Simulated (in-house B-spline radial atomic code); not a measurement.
# Cf⁵⁷⁺: RPA and G0W0 on different mean-field starts

Question: which mean-field start gives which removal energy for Cf⁵⁷⁺, before and after G0W0?

Program: an in-house B-spline radial atomic code, version 1. Level of theory: RPA, second order, AC-SOSEX and G0W0 (contour deformation) on a scalar-relativistic mean field, all electrons; no spin-orbit coupling, Breit or QED terms, no two-electron picture change. These are calculated values, not measurements, unless marked.

## 1. Starting point

- element: californium (Z = 98)
- charge: +57
- electrons: 41
- configuration: [Kr] 4d5
- Hamiltonian: scalar-relativistic (spin-free one-electron X2C), finite nucleus
- starts: Hartree-Fock, PBE, CAM-B3LYP, BHandHLYP, exchange-only LDA

The outer shells:

Cf57+
```
[Kr] core
4d [↑ ][↑ ][↑ ][↑ ][↑ ]
```

## 2. Hartree-Fock start

Input settings:

```ini
Z = 98
electrons = 41.0
configuration = [Kr] 4d5
hamiltonian = x2c
method = hf
lmax = 9
rms_radius = 5.843482606682491
spin_polarised = True
box_radius = 1.9
intervals = 59
```

The run is started by

```
$ python run_gw.py task.json out
```

task.json lists these runs, among others, and the program works through them in turn.

Main fields of the result record, rounded:

```text
{
  "status": "converged",
  "energies [hartree]": {
    "mean_field": -30439.02659,
    "exx_total": -30439.02659,
    "exchange": -412.5784488,
    "rpa": -3.844562,
    "rpa_summed": -3.7859404,
    "direct_second_order": -4.0256062,
    "second_order_exchange": 1.1611455,
    "sosex": 1.1336542
  },
  "rpa_by_multipole [hartree]": [-0.731749, -1.48823, -0.635712, -0.441683, -0.225769, -0.13495, -0.0664655, -0.0371106, -0.0165767, -0.00605303, -0.00144527, -0.000197051],
  "polarisability [bohr^3: independent particles, RPA]": [0.0153367, 0.0116377],
  "gap [hartree]": 16.17081,
  "levels [hartree]": [
    {"name": "4d up", "occ": 1, "e": -133.4734, "sx": -6.796112, "vxc": -6.796112, "sc": -0.0154449, "z": 0.9947633, "qp": -133.492, "tail": -0.003205013},
    {"name": "4p down", "occ": 1, "e": -148.212, "sx": -6.156511, "vxc": -6.156511, "sc": -0.07641758, "z": 0.9945932, "qp": -148.2912, "tail": -0.002754252},
    {"name": "4d down", "occ": 0, "e": -129.5341, "sx": -2.825513, "vxc": -2.825513, "sc": -0.1762283, "z": 0.9946411, "qp": -129.7136, "tail": -0.003197824}
  ]
}
```

It took 3 s on 1 thread, shared host.

In the record, exx_total is the Hartree-Fock functional on the start's orbitals, rpa_summed the RPA energy up to lmax and rpa the same with the tail beyond it, gap the smallest same-spin excitation energy of the start. For a level, e is the start's value, sx and sc the exchange and correlation self-energies, vxc the start's own term, z the quasi-particle weight, and qp = e + sx − vxc + sc + tail. Deeper levels of weight under 0.85 meet poles of the self-energy and are not shown.

G0W0 moves 4d↑ down by 0.507 eV, to -3632.50 eV.

The largest part of the RPA energy comes from multipole 1 (39 % of the sum).

## 3. PBE start

Settings: those of step 2 with these lines changed.

```diff
@@ -4,3 +4,3 @@
 hamiltonian = x2c
-method = hf
+method = pbe,pbe
 lmax = 9
```

Result record:

```text
{
  "status": "converged",
  "energies [hartree]": {
    "mean_field": -30445.41091,
    "exx_total": -30438.98194,
    "exchange": -412.5450579,
    "rpa": -3.9909041,
    "rpa_summed": -3.9318944,
    "direct_second_order": -4.207338,
    "second_order_exchange": 1.2076775,
    "sosex": 1.174788
  },
  "rpa_by_multipole [hartree]": [-0.751961, -1.56902, -0.656089, -0.456949, -0.230918, -0.137798, -0.0672734, -0.0374451, -0.0167001, -0.00609285, -0.00145388, -0.000198078],
  "polarisability [bohr^3: independent particles, RPA]": [0.0183037, 0.0131904],
  "gap [hartree]": 12.81455,
  "levels [hartree]": [
    {"name": "4d up", "occ": 1, "e": -131.8946, "sx": -6.817716, "vxc": -5.245285, "sc": -0.009474172, "z": 0.9933131, "qp": -133.4798, "tail": -0.003230017},
    {"name": "4p down", "occ": 1, "e": -146.7769, "sx": -6.188265, "vxc": -4.758546, "sc": -0.07631058, "z": 0.9932513, "qp": -148.2857, "tail": -0.002772858},
    {"name": "4d down", "occ": 0, "e": -131.1627, "sx": -2.86492, "vxc": -4.50855, "sc": -0.1937657, "z": 0.9931016, "qp": -129.7161, "tail": -0.003235332}
  ]
}
```

It took 4.1 s on 1 thread, shared host.

The 4d↑ level moves from -3589.04 to -3632.17 eV (weight 0.99).

## 4. CAM-B3LYP start

Settings: those of step 3 with these lines changed.

```diff
@@ -4,3 +4,3 @@
 hamiltonian = x2c
-method = pbe,pbe
+method = camb3lyp
 lmax = 9
```

Result record:

```text
{
  "status": "converged",
  "energies [hartree]": {
    "mean_field": -30446.40493,
    "exx_total": -30438.99545,
    "exchange": -412.5624661,
    "rpa": -3.955391,
    "rpa_summed": -3.8964676,
    "direct_second_order": -4.1619819,
    "second_order_exchange": 1.1960671,
    "sosex": 1.1646811
  },
  "rpa_by_multipole [hartree]": [-0.747906, -1.54823, -0.65135, -0.453244, -0.229743, -0.137123, -0.0670934, -0.0373709, -0.0166727, -0.00608402, -0.00145195, -0.000197845],
  "polarisability [bohr^3: independent particles, RPA]": [0.017461, 0.0127658],
  "gap [hartree]": 13.61653,
  "levels [hartree]": [
    {"name": "4d up", "occ": 1, "e": -132.2857, "sx": -6.813976, "vxc": -5.632599, "sc": -0.01101751, "z": 0.9937134, "qp": -133.4813, "tail": -0.003224207},
    {"name": "4p down", "occ": 1, "e": -147.1477, "sx": -6.183149, "vxc": -5.124397, "sc": -0.07641949, "z": 0.9936183, "qp": -148.2856, "tail": -0.002768564},
    {"name": "4d down", "occ": 0, "e": -130.7845, "sx": -2.85813, "vxc": -4.120663, "sc": -0.1895982, "z": 0.9935254, "qp": -129.7148, "tail": -0.003227426}
  ]
}
```

Wall time 3.4 s (1 thread, shared host).

Highest level 4d↑: -3599.68 eV in the start, -3632.21 eV after G0W0, weight 0.99.

## 5. BHandHLYP start

Settings: those of step 4 with these lines changed.

```diff
@@ -4,3 +4,3 @@
 hamiltonian = x2c
-method = camb3lyp
+method = bhandhlyp
 lmax = 9
```

Result record:

```text
{
  "status": "converged",
  "energies [hartree]": {
    "mean_field": -30444.31785,
    "exx_total": -30439.01468,
    "exchange": -412.5680308,
    "rpa": -3.9144902,
    "rpa_summed": -3.8556776,
    "direct_second_order": -4.1113449,
    "second_order_exchange": 1.1831113,
    "sosex": 1.15321
  },
  "rpa_by_multipole [hartree]": [-0.741859, -1.52612, -0.645605, -0.448991, -0.228284, -0.136322, -0.0668632, -0.0372754, -0.0166375, -0.00607264, -0.0014495, -0.000197552],
  "polarisability [bohr^3: independent particles, RPA]": [0.0166713, 0.0123583],
  "gap [hartree]": 14.49087,
  "levels [hartree]": [
    {"name": "4d up", "occ": 1, "e": -132.7036, "sx": -6.806873, "vxc": -6.040927, "sc": -0.01280895, "z": 0.994113, "qp": -133.4856, "tail": -0.003216988},
    {"name": "4p down", "occ": 1, "e": -147.5228, "sx": -6.173041, "vxc": -5.487258, "sc": -0.07660341, "z": 0.9939827, "qp": -148.288, "tail": -0.002763235},
    {"name": "4d down", "occ": 0, "e": -130.3772, "sx": -2.845639, "vxc": -3.694655, "sc": -0.1846718, "z": 0.9939482, "qp": -129.7161, "tail": -0.003216272}
  ]
}
```

It took 3.1 s on 1 thread, shared host.

G0W0 moves 4d↑ down by 21.3 eV, to -3632.33 eV.

## 6. Exchange-only LDA start

Settings: those of step 5 with these lines changed.

```diff
@@ -4,3 +4,3 @@
 hamiltonian = x2c
-method = bhandhlyp
+method = lda,
 lmax = 9
```

Result record:

```text
{
  "status": "converged",
  "energies [hartree]": {
    "mean_field": -30420.36751,
    "exx_total": -30438.97594,
    "exchange": -412.3339946,
    "rpa": -3.9922671,
    "rpa_summed": -3.9332721,
    "direct_second_order": -4.2092014,
    "second_order_exchange": 1.207865,
    "sosex": 1.1749057
  },
  "rpa_by_multipole [hartree]": [-0.752753, -1.56959, -0.656179, -0.456959, -0.230893, -0.137768, -0.0672558, -0.0374356, -0.0166961, -0.00609153, -0.00145344, -0.000198014],
  "polarisability [bohr^3: independent particles, RPA]": [0.0183516, 0.0132171],
  "gap [hartree]": 12.76709,
  "levels [hartree]": [
    {"name": "4d up", "occ": 1, "e": -131.7629, "sx": -6.818309, "vxc": -5.105427, "sc": -0.008447981, "z": 0.9932849, "qp": -133.4875, "tail": -0.003227769},
    {"name": "4p down", "occ": 1, "e": -146.6256, "sx": -6.189842, "vxc": -4.598668, "sc": -0.07512057, "z": 0.9932315, "qp": -148.2947, "tail": -0.002771055},
    {"name": "4d down", "occ": 0, "e": -131.0527, "sx": -2.867278, "vxc": -4.391828, "sc": -0.193259, "z": 0.9931026, "qp": -129.7246, "tail": -0.003234298}
  ]
}
```

Run time: 3.5 s. Hardware: 1 thread, shared host.

The 4d↑ level moves from -3585.45 to -3632.38 eV (weight 0.99).

## 7. All runs in one table

```tsv
start	level	mean field (eV)	G0W0 (eV)	weight	RPA (hartree)	RPA+SOSEX (hartree)	α, direct RPA (bohr³)	time	miss (eV)
Hartree-Fock	4d↑	-3632.00	-3632.50	0.995	-3.84456	-2.71091	0.01164	3 s	+51.5
PBE	4d↑	-3589.04	-3632.17	0.993	-3.99090	-2.81612	0.01319	4.1 s	+51.2
CAM-B3LYP	4d↑	-3599.68	-3632.21	0.994	-3.95539	-2.79071	0.01277	3.4 s	+51.2
BHandHLYP	4d↑	-3611.05	-3632.33	0.994	-3.91449	-2.76128	0.01236	3.1 s	+51.3
exchange-only LDA	4d↑	-3585.45	-3632.38	0.993	-3.99227	-2.81736	0.01322	3.5 s	+51.4
```

The miss is the G0W0 removal energy (the level with its sign changed) less the tabulated theoretical ionisation energy, 3581.0 ± 6 eV. Times are single runs on a shared host.

## 8. Summary of results

| quantity | value |
| --- | --- |
| highest level, mean field (range over the runs) | -3632.00 to -3585.45 eV |
| highest level, G0W0 (range over the runs) | -3632.50 to -3632.17 eV |
| RPA correlation energy | -3.992 to -3.845 hartree |
| RPA+SOSEX | -2.8174 to -2.7109 hartree |
| tabulated theoretical ionisation energy (4d shell) | 3581.0 ± 6 eV (NIST Atomic Spectra Database, ionization energies) |
| G0W0 removal energy less that value | +51.2 to +51.5 eV |

Across the starts the mean-field level varies by 46.5 eV and the G0W0 level by 0.33 eV (0.72 % as much). The RPA energy is largest in size on exchange-only LDA and smallest on Hartree-Fock, 3.7 % apart; over the runs it loosely follows the gap of the start, as smaller excitation energies give more correlation. All runs miss the tabulated theoretical ionisation energy, 3581.0 ± 6 eV, by about +51.3 eV (+1.4 %), far more than they differ among themselves. Spin-orbit coupling is left out: in so heavy and highly charged an ion the half-filled shell is really jj-coupled, so the high-spin state computed here is a model and the comparison is rough. Read as a removal energy, the bare PBE level is off by +8.04 eV (+0.22 %) and the nearest bare level, exchange-only LDA's, by +4.45 eV, nearer than G0W0, but by cancellation: self-interaction lowers its value while this Hamiltonian leaves the G0W0 value too high. Spin-orbit coupling, which splits the 4d shell strongly in so heavy an element, is left out.
